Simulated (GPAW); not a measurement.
# Ge3Pd (Pm-3m) in GPAW: notebook

The runs below take Ge3Pd through relaxation of cell and atoms, with PBEsol, PBEsol+D3, PBEsol+D3(BJ), PBEsol+D3(BJ)+ATM.

Program: GPAW 26.7.0. These are calculated values, not measurements. Logs are shortened: lines on timing, memory, paths and dates and some standing lists are left out, and cuts for length are marked. The log counts tension as positive stress, the text compression.

## Step 1: The structure

It takes space group Pm-3m (No. 221, cubic). Conventional cell: a = 4.142 Å, b = 4.142 Å, c = 4.142 Å, α = 90.00°, β = 90.00°, γ = 90.00°. Pd (site symmetry m-3m) is surrounded by 12 Ge at 2.93 Å. Ge (site symmetry 4/mmm) is surrounded by 4 Pd at 2.93 Å and 8 Ge at 2.93 Å.

The cell comes from a database or a generator and needn't be the stable form of this composition.

## Step 2: Relaxation of cell and atoms, PBEsol

Input file run.py:

```python
from ase import Atoms
from ase.filters import FrechetCellFilter
from ase.io import write
from ase.optimize import BFGS
from gpaw import GPAW, PW, setup_paths

setup_paths.insert(0, '.')

atoms = Atoms(['Pd', 'Ge', 'Ge', 'Ge'],
              cell=[[4.142023, 0.0, 0.0],
                    [0.0, 4.142023, 0.0],
                    [0.0, 0.0, 4.142023]],
              scaled_positions=[[0.0, 0.0, 0.0],
                                [0.5, 0.5, 0.0],
                                [0.5, 0.0, 0.5],
                                [0.0, 0.5, 0.5]],
              pbc=True)

calc = GPAW(mode=PW(600),
            xc='PBEsol',
            kpts={'size': (7, 7, 7), 'gamma': True},
            occupations={'name': 'fermi-dirac', 'width': 0.05},
            nbands=27,
            convergence={'density': 1e-05, 'forces': 0.0001},
            maxiter=150,
            txt='gpaw.txt')
atoms.calc = calc
opt = BFGS(FrechetCellFilter(atoms), trajectory='relax.traj', logfile='-')
done = opt.run(fmax=0.02, steps=60)
calc.write('gs.gpw')
write('result.traj', atoms)
print('Converged:', done)
print('Cell:', atoms.cell.cellpar().round(4))
print('Volume:', round(atoms.get_volume(), 4))
print(atoms.get_scaled_positions().round(5))
```

Potentials or basis: PAW data sets generated in the run's folder for this functional, pw.

The run is started by

```sh
$ gpaw-setup -f PBEsol Ge Pd
$ OMP_NUM_THREADS=1 python run.py
```

gpaw.txt:

```text
__  _  _
 | _ |_)|_||  |
 |__||  | ||/\| - 26.7.0

Input parameters:
  mode=PW(ecut=600.0),
  convergence={'density': 1e-05, 'forces': 0.0001},
  kpts=MonkhorstPack(size=(7, 7, 7), gamma=True),
  maxiter=150,
  nbands=27,
  occupations=Occupations(name='fermi-dirac', width=0.05),
  xc=XC(name='PBEsol')

Diagonalizing LCAO Hamiltonian
Converting LCAO to pw mode
    .---------.
   /|         |
  / |         |
 *  |         |
 |Ge|         |
 |  .---------.
 | /  Ge     /
 |/    Ge   /
 Pd--------*

Atoms  # Å, Bohr magnetons
|   | symbol |        x |        y |        z |    initial magnetic moments |
|---|--------|----------|----------|----------|-----------------------------|
| 0 |     Pd | 0.000000 | 0.000000 | 0.000000 | ( 0.0000,  0.0000,  0.0000) |
| 1 |     Ge | 2.071012 | 2.071012 | 0.000000 | ( 0.0000,  0.0000,  0.0000) |
| 2 |     Ge | 2.071012 | 0.000000 | 2.071012 | ( 0.0000,  0.0000,  0.0000) |
| 3 |     Ge | 0.000000 | 2.071012 | 2.071012 | ( 0.0000,  0.0000,  0.0000) |

Unit cell  # Å
| periodic |        x |        y |        z |  lengths |    angles |
|----------|----------|----------|----------|----------|-----------|
|      yes | 4.142023 | 0.000000 | 0.000000 | 4.142023 | 90.000000 |
|      yes | 0.000000 | 4.142023 | 0.000000 | 4.142023 | 90.000000 |
|      yes | 0.000000 | 0.000000 | 4.142023 | 4.142023 | 90.000000 |

Number of symmetries: 48
Symmetry operations  # r_c * U_cc + t_c -> r_c
|    | kind |            matrix            |
|----|------|------------------------------|
|  0 |  E   |  1, 0, 0,  0, 1, 0,  0, 0, 1 |
|  1 |  σ   |  1, 0, 0,  0, 1, 0,  0, 0,-1 |
|  2 |  σ   |  1, 0, 0,  0, 0, 1,  0, 1, 0 |
|  3 |  C4  |  1, 0, 0,  0, 0, 1,  0,-1, 0 |
|  4 |  C4  |  1, 0, 0,  0, 0,-1,  0, 1, 0 |
|  5 |  σ   |  1, 0, 0,  0, 0,-1,  0,-1, 0 |
|  6 |  σ   |  1, 0, 0,  0,-1, 0,  0, 0, 1 |
|  7 |  C2  |  1, 0, 0,  0,-1, 0,  0, 0,-1 |
|  8 |  σ   |  0, 1, 0,  1, 0, 0,  0, 0, 1 |
|  9 |  C2  |  0, 1, 0,  1, 0, 0,  0, 0,-1 |
| 10 |  C3  |  0, 1, 0,  0, 0, 1,  1, 0, 0 |
| 11 |  S6  |  0, 1, 0,  0, 0, 1, -1, 0, 0 |
| 12 |  S6  |  0, 1, 0,  0, 0,-1,  1, 0, 0 |
| 13 |  C3  |  0, 1, 0,  0, 0,-1, -1, 0, 0 |
[... 221 lines left out ...]
|         20 |        13.900 |     0.000 |
|         21 |        17.196 |     0.000 |
|        ... |               |           |
|         26 |        18.956 |     0.000 |

No gap
No difference between direct/indirect transitions

Stress tensor  # eV/Ang^3
|        x |        y |        z |
|----------|----------|----------|
| 0.029947 | 0.000000 | 0.000000 |
| 0.000000 | 0.029947 | 0.000000 |
| 0.000000 | 0.000000 | 0.029947 |

Forces  # eV/Ang
|       x |       y |       z |
|---------|---------|---------|
| 0.00000 | 0.00000 | 0.00000 |  # Pd   0
| 0.00000 | 0.00000 | 0.00000 |  # Ge   1
| 0.00000 | 0.00000 | 0.00000 |  # Ge   2
| 0.00000 | 0.00000 | 0.00000 |  # Ge   3

Interpolating wave functions to new cell

         Ge
            Ge
              Ge
       Pd

Atoms  # Å, Bohr magnetons
|   | symbol |         x |         y |        z |    initial magnetic moments |
|---|--------|-----------|-----------|----------|-----------------------------|
| 0 |     Pd |  0.000000 |  0.000000 | 0.000000 | ( 0.0000,  0.0000,  0.0000) |
| 1 |     Ge |  2.067080 |  2.067080 | 0.000000 | ( 0.0000,  0.0000,  0.0000) |
| 2 |     Ge |  2.067080 | -0.000000 | 2.067080 | ( 0.0000,  0.0000,  0.0000) |
| 3 |     Ge | -0.000000 |  2.067080 | 2.067080 | ( 0.0000,  0.0000,  0.0000) |

Unit cell  # Å
| periodic |         x |         y |        z |  lengths |    angles |
|----------|-----------|-----------|----------|----------|-----------|
|      yes |  4.134160 | -0.000000 | 0.000000 | 4.134160 | 90.000000 |
|      yes | -0.000000 |  4.134160 | 0.000000 | 4.134160 | 90.000000 |
|      yes |  0.000000 |  0.000000 | 4.134160 | 4.134160 | 90.000000 |
[... 238 lines left out ...]
|         20 |        14.000 |     0.000 |
|         21 |        17.289 |     0.000 |
|        ... |               |           |
|         26 |        19.091 |     0.000 |

No gap
No difference between direct/indirect transitions

Stress tensor  # eV/Ang^3
|        x |        y |        z |
|----------|----------|----------|
| 0.027105 | 0.000000 | 0.000000 |
| 0.000000 | 0.027105 | 0.000000 |
| 0.000000 | 0.000000 | 0.027105 |

Forces  # eV/Ang
|        x |        y |       z |
|----------|----------|---------|
|  0.00000 |  0.00000 | 0.00000 |  # Pd   0
|  0.00000 |  0.00000 | 0.00000 |  # Ge   1
| -0.00000 | -0.00000 | 0.00000 |  # Ge   2
| -0.00000 |  0.00000 | 0.00000 |  # Ge   3

Interpolating wave functions to new cell

         Ge
            Ge
              Ge
       Pd

Atoms  # Å, Bohr magnetons
|   | symbol |         x |         y |         z |    initial magnetic moments |
|---|--------|-----------|-----------|-----------|-----------------------------|
| 0 |     Pd |  0.000000 | -0.000000 | -0.000000 | ( 0.0000,  0.0000,  0.0000) |
| 1 |     Ge |  2.032048 |  2.032048 |  0.000000 | ( 0.0000,  0.0000,  0.0000) |
| 2 |     Ge |  2.032048 | -0.000000 |  2.032048 | ( 0.0000,  0.0000,  0.0000) |
| 3 |     Ge | -0.000000 |  2.032048 |  2.032048 | ( 0.0000,  0.0000,  0.0000) |

Unit cell  # Å
| periodic |         x |         y |        z |  lengths |    angles |
|----------|-----------|-----------|----------|----------|-----------|
|      yes |  4.064095 | -0.000000 | 0.000000 | 4.064095 | 90.000000 |
|      yes | -0.000000 |  4.064095 | 0.000000 | 4.064095 | 90.000000 |
|      yes | -0.000000 |  0.000000 | 4.064095 | 4.064095 | 90.000000 |
[... 239 lines left out ...]
|         20 |        14.919 |     0.000 |
|         21 |        18.145 |     0.000 |
|        ... |               |           |
|         26 |        20.346 |     0.000 |

No gap
No difference between direct/indirect transitions

Stress tensor  # eV/Ang^3
|         x |         y |         z |
|-----------|-----------|-----------|
| -0.002798 | -0.000000 |  0.000000 |
| -0.000000 | -0.002798 |  0.000000 |
|  0.000000 |  0.000000 | -0.002798 |

Forces  # eV/Ang
|        x |        y |       z |
|----------|----------|---------|
|  0.00000 |  0.00000 | 0.00000 |  # Pd   0
| -0.00000 |  0.00000 | 0.00000 |  # Ge   1
| -0.00000 | -0.00000 | 0.00000 |  # Ge   2
| -0.00000 | -0.00000 | 0.00000 |  # Ge   3

Interpolating wave functions to new cell

         Ge
            Ge
              Ge
       Pd

Atoms  # Å, Bohr magnetons
|   | symbol |         x |         y |         z |    initial magnetic moments |
|---|--------|-----------|-----------|-----------|-----------------------------|
| 0 |     Pd |  0.000000 |  0.000000 | -0.000000 | ( 0.0000,  0.0000,  0.0000) |
| 1 |     Ge |  2.035152 |  2.035152 |  0.000000 | ( 0.0000,  0.0000,  0.0000) |
| 2 |     Ge |  2.035152 | -0.000000 |  2.035152 | ( 0.0000,  0.0000,  0.0000) |
| 3 |     Ge | -0.000000 |  2.035152 |  2.035152 | ( 0.0000,  0.0000,  0.0000) |

Unit cell  # Å
| periodic |         x |         y |        z |  lengths |    angles |
|----------|-----------|-----------|----------|----------|-----------|
|      yes |  4.070305 | -0.000000 | 0.000000 | 4.070305 | 90.000000 |
|      yes | -0.000000 |  4.070305 | 0.000000 | 4.070305 | 90.000000 |
|      yes | -0.000000 |  0.000000 | 4.070305 | 4.070305 | 90.000000 |
[... 238 lines left out ...]
|         20 |        14.836 |     0.000 |
|         21 |        18.067 |     0.000 |
|        ... |               |           |
|         26 |        20.232 |     0.000 |

No gap
No difference between direct/indirect transitions

Stress tensor  # eV/Ang^3
|         x |         y |        z |
|-----------|-----------|----------|
|  0.000213 | -0.000000 | 0.000000 |
| -0.000000 |  0.000213 | 0.000000 |
|  0.000000 |  0.000000 | 0.000213 |

Forces  # eV/Ang
|       x |       y |        z |
|---------|---------|----------|
| 0.00000 | 0.00000 | -0.00000 |  # Pd   0
| 0.00000 | 0.00000 |  0.00000 |  # Ge   1
| 0.00000 | 0.00000 |  0.00000 |  # Ge   2
| 0.00000 | 0.00000 |  0.00000 |  # Ge   3

# Writing to gs.gpw (mode='')
```

It took 3.4 min on 1 thread of Intel Xeon at 2.50GHz (Skylake/Cascade Lake), shared host; peak memory 0.24 GiB.

Results:

| Property | Result |
| --- | --- |
| Free energy | -19.2769 eV |
| Relaxed volume | 16.86 Å³/atom |
| Relaxed cell | a = 4.070 Å, b = 4.070 Å, c = 4.070 Å, α = 90.00°, β = 90.00°, γ = 90.00° |
| Space group after relaxing (to 0.05 Å) | Pm-3m (No. 221) |
| Energy gained by relaxing | 14.6 meV/atom |
| Ionic steps | 4 |
| Pressure after relaxing | 0.0 GPa |
| Band gap on the k mesh | none (metal or under the smearing width) |

Step by step:
```
step  energy change (eV)  largest force (eV/Å)  pressure (GPa)  volume (Å³)
   1              0.0000                0.0000           -4.80        71.06
   2             -0.0116                0.0000           -4.34        70.66
   3             -0.0579                0.0000            0.45        67.13
   4             -0.0583                0.0000           -0.03        67.43
```

Final structure:
```cif
data_structure
_symmetry_space_group_name_H-M 'P 1'
_symmetry_Int_Tables_number 1
_cell_length_a 4.0703
_cell_length_b 4.0703
_cell_length_c 4.0703
_cell_angle_alpha 90.000
_cell_angle_beta 90.000
_cell_angle_gamma 90.000
_cell_volume 67.43
loop_
_atom_site_label
_atom_site_type_symbol
_atom_site_fract_x
_atom_site_fract_y
_atom_site_fract_z
_atom_site_occupancy
Pd1 Pd 0.00000 0.00000 0.00000 1
Ge1 Ge 0.50000 0.50000 0.00000 1
Ge2 Ge 0.50000 0.00000 0.50000 1
Ge3 Ge 0.00000 0.50000 0.50000 1
```

Levels at points of the mesh, in eV from the Fermi level:
```csv
k point,band 12,band 13,band 14,band 15,band 16,band 17
"(0.00, 0.00, 0.00)",-2.88,-1.52,-1.52,0.73,3.06,3.06
```

Caveat: the real-space grid changes only in steps as the cell moves.

## Step 3: Relaxation of cell and atoms, PBEsol+D3

run.py, as its differences from that of step 2:

```diff
@@ -1,2 +1,3 @@
 from ase import Atoms
+from ase.calculators.mixing import SumCalculator
 from ase.filters import FrechetCellFilter
@@ -4,2 +5,3 @@
 from ase.optimize import BFGS
+from dftd3.ase import DFTD3
 from gpaw import GPAW, PW, setup_paths
@@ -26,3 +28,3 @@
             txt='gpaw.txt')
-atoms.calc = calc
+atoms.calc = SumCalculator([calc, DFTD3(method='pbesol', damping='d3zero')])
 opt = BFGS(FrechetCellFilter(atoms), trajectory='relax.traj', logfile='-')
```

Potentials or basis: PAW data sets generated in the run's folder for this functional, pw.

The run is started by

```sh
$ gpaw-setup -f PBEsol Ge Pd
$ OMP_NUM_THREADS=1 python run.py
```

Run time: 3.4 min. Hardware: 1 thread of Intel Xeon at 2.50GHz (Skylake/Cascade Lake), shared host; peak memory 0.25 GiB.

Results (log left out):

* Free energy: -20.2040 eV
* Relaxed volume: 16.47 Å³/atom
* Relaxed cell: a = 4.039 Å, b = 4.039 Å, c = 4.039 Å, α = 90.00°, β = 90.00°, γ = 90.00°
* Space group after relaxing (to 0.05 Å): Pm-3m (No. 221)
* Energy gained by relaxing: 30.8 meV/atom
* Ionic steps: 4
* Pressure after relaxing: -0.1 GPa
* Band gap on the k mesh: none (metal or under the smearing width)
* Dispersion energy per atom: -0.235 eV

The path:
| step | energy change (eV) | largest force (eV/Å) | pressure (GPa) | volume (Å³) |
| --- | --- | --- | --- | --- |
| 1 | 0.0000 | 0.0000 | -6.91 | 71.06 |
| 2 | -0.0241 | 0.0000 | -6.30 | 70.48 |
| 3 | -0.1212 | 0.0000 | 1.07 | 65.19 |
| 4 | -0.1233 | 0.0000 | -0.12 | 65.89 |

Final structure:
```yaml
crystal:
  lattice:
    - [4.03891, 0.00000, 0.00000]
    - [0.00000, 4.03891, 0.00000]
    - [0.00000, 0.00000, 4.03891]
  atoms:
    - { symbol: Pd, position: [0.00000, 0.00000, 0.00000] }
    - { symbol: Ge, position: [0.50000, 0.50000, 0.00000] }
    - { symbol: Ge, position: [0.50000, 0.00000, 0.50000] }
    - { symbol: Ge, position: [0.00000, 0.50000, 0.50000] }
```

Levels at points of the mesh, in eV from the Fermi level:
```tsv
k point	band 10	band 11	band 12	band 13	band 14	band 15	band 16	band 17	band 18	band 19
(0.00, 0.00, 0.00)	-2.98	-2.98	-2.98	-1.50	-1.50	0.69	3.08	3.08	3.08	5.92
```

Caveat: the real-space grid changes only in steps as the cell moves; pairwise dispersion overbinds metals, which lowers pressure and volume.

## Step 4: Relaxation of cell and atoms, PBEsol+D3(BJ)

run.py, as its differences from that of step 3:

```diff
@@ -28,3 +28,3 @@
             txt='gpaw.txt')
-atoms.calc = SumCalculator([calc, DFTD3(method='pbesol', damping='d3zero')])
+atoms.calc = SumCalculator([calc, DFTD3(method='pbesol', damping='d3bj')])
 opt = BFGS(FrechetCellFilter(atoms), trajectory='relax.traj', logfile='-')
```

The run is started by

```sh
$ gpaw-setup -f PBEsol Ge Pd
$ OMP_NUM_THREADS=1 python run.py
```

Run time: 3.4 min. Hardware: 1 thread of Intel Xeon at 2.50GHz (Skylake/Cascade Lake), shared host; peak memory 0.25 GiB.

It converged, with:

```
Free energy                            : -20.9369 eV
Relaxed volume                         : 16.27 Å³/atom
Relaxed cell                           : a = 4.022 Å, b = 4.022 Å, c = 4.022 Å, α = 90.00°, β = 90.00°, γ = 90.00°
Space group after relaxing (to 0.05 Å) : Pm-3m (No. 221)
Energy gained by relaxing              : 43.9 meV/atom
Ionic steps                            : 4
Pressure after relaxing                : -0.2 GPa
Band gap on the k mesh                 : none (metal or under the smearing width)
Dispersion energy per atom             : -0.422 eV
```

Step by step:
| step | energy change (eV) | largest force (eV/Å) | pressure (GPa) | volume (Å³) |
| --- | --- | --- | --- | --- |
| 1 | 0.0000 | 0.0000 | -8.37 | 71.06 |
| 2 | -0.0353 | 0.0000 | -7.64 | 70.36 |
| 3 | -0.1715 | 0.0000 | 1.58 | 64.12 |
| 4 | -0.1756 | 0.0000 | -0.20 | 65.07 |

Final structure:
```
CELL_PARAMETERS angstrom
4.02211 0.00000 0.00000
0.00000 4.02211 0.00000
0.00000 0.00000 4.02211
ATOMIC_POSITIONS crystal
Pd 0.00000 0.00000 0.00000
Ge 0.50000 0.50000 0.00000
Ge 0.50000 0.00000 0.50000
Ge 0.00000 0.50000 0.50000
```

Levels at points of the mesh, in eV from the Fermi level:
```tsv
k point	band 11	band 12	band 13	band 14	band 15	band 16	band 17	band 18
(0.00, 0.00, 0.00)	-3.04	-3.04	-1.49	-1.49	0.67	3.10	3.10	3.10
```

Caveat: the real-space grid changes only in steps as the cell moves; pairwise dispersion overbinds metals, which lowers pressure and volume.

## Step 5: Relaxation of cell and atoms, PBEsol+D3(BJ)+ATM

run.py, as its differences from that of step 4:

```diff
@@ -28,3 +28,3 @@
             txt='gpaw.txt')
-atoms.calc = SumCalculator([calc, DFTD3(method='pbesol', damping='d3bj')])
+atoms.calc = SumCalculator([calc, DFTD3(damping='d3bj', params_tweaks=dict(method='pbesol', atm=True))])
 opt = BFGS(FrechetCellFilter(atoms), trajectory='relax.traj', logfile='-')
```

The run is started by

```sh
$ gpaw-setup -f PBEsol Ge Pd
$ OMP_NUM_THREADS=1 python run.py
```

Wall time 3.6 min (1 thread of Intel Xeon at 2.50GHz (Skylake/Cascade Lake), shared host); peak memory 0.22 GiB.

Results (log left out):

```yaml
Free_energy: -20.7994 eV
Relaxed_volume: 16.36 Å³/atom
Relaxed_cell: a = 4.029 Å, b = 4.029 Å, c = 4.029 Å, α = 90.00°, β = 90.00°, γ = 90.00°
Space_group_after_relaxing_to_0.05_Å: Pm-3m (No. 221)
Energy_gained_by_relaxing: 38.4 meV/atom
Ionic_steps: 4
Pressure_after_relaxing: -0.2 GPa
Band_gap_on_the_k_mesh: none (metal or under the smearing width)
Dispersion_energy_per_atom: -0.386 eV
```

The path:
```csv
step,energy change (eV),largest force (eV/Å),pressure (GPa),volume (Å³)
1,0.0000,0.0000,-7.85,71.06
2,-0.0310,0.0000,-7.14,70.40
3,-0.1505,0.0000,1.35,64.60
4,-0.1535,0.0000,-0.16,65.42
```

Final structure:
```
Pd Ge
1.0
     4.02946    0.00000    0.00000
     0.00000    4.02946    0.00000
     0.00000    0.00000    4.02946
Pd Ge
1 3
Direct
  0.00000 0.00000 0.00000
  0.50000 0.50000 0.00000
  0.50000 0.00000 0.50000
  0.00000 0.50000 0.50000
```

Levels at points of the mesh, in eV from the Fermi level:
```
           k point  band 11  band 12  band 13  band 14  band 15  band 16  band 17  band 18
(0.00, 0.00, 0.00)    -3.01    -3.01    -1.49    -1.49     0.68     3.09     3.09     3.09
```

Caveat: the real-space grid changes only in steps as the cell moves; pairwise dispersion overbinds metals, which lowers pressure and volume.

## Step 6: For comparison

An earlier run on the cell as given: functional PBEsol; potentials or basis PAW data sets generated in the run's folder for this functional; cutoff 600 eV; basis pw; k mesh 7 × 7 × 7; occupations fermi-dirac, width 0.05 eV; no spin polarisation.

* Pressure: -4.8 GPa
* Band gap on the k mesh: none (metal or under the smearing width)

## Step 7: The runs side by side

```csv
task,level,cell,optimizer,fmax,max steps,convergence,gap on the mesh (eV),pressure (GPa),relaxed volume (Å³/atom)
relaxation of cell and atoms,PBEsol,relaxed,BFGS,0.02 eV/Å,60,density=1e-05 forces=0.0001,none,0.0,16.86
relaxation of cell and atoms,PBEsol+D3,relaxed,BFGS,0.02 eV/Å,60,density=1e-05 forces=0.0001,none,-0.1,16.47
relaxation of cell and atoms,PBEsol+D3(BJ),relaxed,BFGS,0.02 eV/Å,60,density=1e-05 forces=0.0001,none,-0.2,16.27
relaxation of cell and atoms,PBEsol+D3(BJ)+ATM,relaxed,BFGS,0.02 eV/Å,60,density=1e-05 forces=0.0001,none,-0.2,16.36
single point,PBEsol,as given,-,-,-,-,none,-4.8,-
```

Alike in all rows: potentials or basis PAW data sets generated in the run's folder for this functional, pw; no spin polarisation; k mesh 7 × 7 × 7; cutoff (eV) 600; smearing fermi-dirac 0.05 eV.

Caveats: the real-space grid changes only in steps as the cell moves (some runs); pairwise dispersion overbinds metals, which lowers pressure and volume (some runs).

Absolute energies hang on the potentials; compare differences alone.
